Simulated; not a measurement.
# ZrO2: a line through a two-coordinate scan

Method: DFT PBE, scalar-relativistic, plane waves, PAW.

## Step 1: Starting point

The structure is tetragonal, space group I4_1/amd (No. 141). The conventional cell has a = 4.031 Å, b = 4.031 Å, c = 10.762 Å, α = 90.00°, β = 90.00°, γ = 90.00°. Zr (site symmetry -4m2) is surrounded by 6 O at 2.08 to 2.17 Å. O (site symmetry 2mm) has 3 Zr at 2.08 to 2.17 Å as nearest neighbours.

Structure file:

```cif
data_structure
_symmetry_space_group_name_H-M 'I4_1/amd:1'
_symmetry_Int_Tables_number 141
_cell_length_a 4.0309
_cell_length_b 4.0309
_cell_length_c 10.7618
_cell_angle_alpha 90.000
_cell_angle_beta 90.000
_cell_angle_gamma 90.000
_cell_volume 174.86
loop_
_atom_site_label
_atom_site_type_symbol
_atom_site_symmetry_multiplicity
_atom_site_Wyckoff_symbol
_atom_site_fract_x
_atom_site_fract_y
_atom_site_fract_z
_atom_site_occupancy
Zr1 Zr 4 a 0.00000 0.00000 0.00000 1
O1 O 8 e 0.50000 0.50000 0.29882 1
```

It goes back to a database entry, which need not be the stable form.

This cell was relaxed beforehand with the same method: volume 14.57 Å³/atom, gap on the mesh 3.91 eV.

## Step 2: Plan of the line

Atoms count from 1 in the order of the input.

The energy is mapped over a free internal coordinate and the cell.

- shift of O3 along [0 0 1], its symmetry partners moved as symmetry demands (measured in the relaxed cell): 7 values from −0.15 to 0.15 Å
- c/a of the conventional cell at fixed volume: 7 values from 2.323 to 3.017

Nothing else is relaxed (all other coordinates fixed). Energies count from the relaxed crystal. Points are written as (first, second).

## Step 3: The run at (−0.15 Å, 2.901)

input.yaml

```yaml
crystal:
  lattice:
    - [-1.9603831621, 1.9603831621, 5.68746363]
    - [1.9603831621, -1.9603831621, 5.68746363]
    - [1.9603831621, 1.9603831621, -5.68746363]
  atoms:
    - { symbol: Zr, position: [0.0, 0.0, 0.0] }
    - { symbol: Zr, position: [0.75, 0.25, 0.5] }
    - { symbol: O, position: [0.7848863187, 0.7848863187, 0.0] }
    - { symbol: O, position: [0.2151136813, 0.2151136813, 0.0] }
    - { symbol: O, position: [0.9651136813, 0.4651136813, 0.5] }
    - { symbol: O, position: [0.5348863187, 0.0348863187, 0.5] }
basis:
  ecutwfc: 520.0
kpoints:
  mp_grid: { grid: [8, 8, 8] }
hamiltonian:
  xc: pbe
scf:
  occupations: { method: gaussian, width: 0.05 }
output:
  forces: true
  stress: true
  eigenvalues: true
  write_density: true
  write_potential: true
  elf: true
  volumetric_format: npy
```

The run is started by

```console
$ dft run input.yaml --threads 2 --pin off --max-ram 4096MiB --backend cpu --events-out ev --progress --plain --runs-dir out
```

Q: Estimate wall time and peak memory on 2 threads of Intel Xeon at 2.50GHz (Skylake/Cascade Lake), shared host.

About 18 s, with a peak of 0.55 GiB.
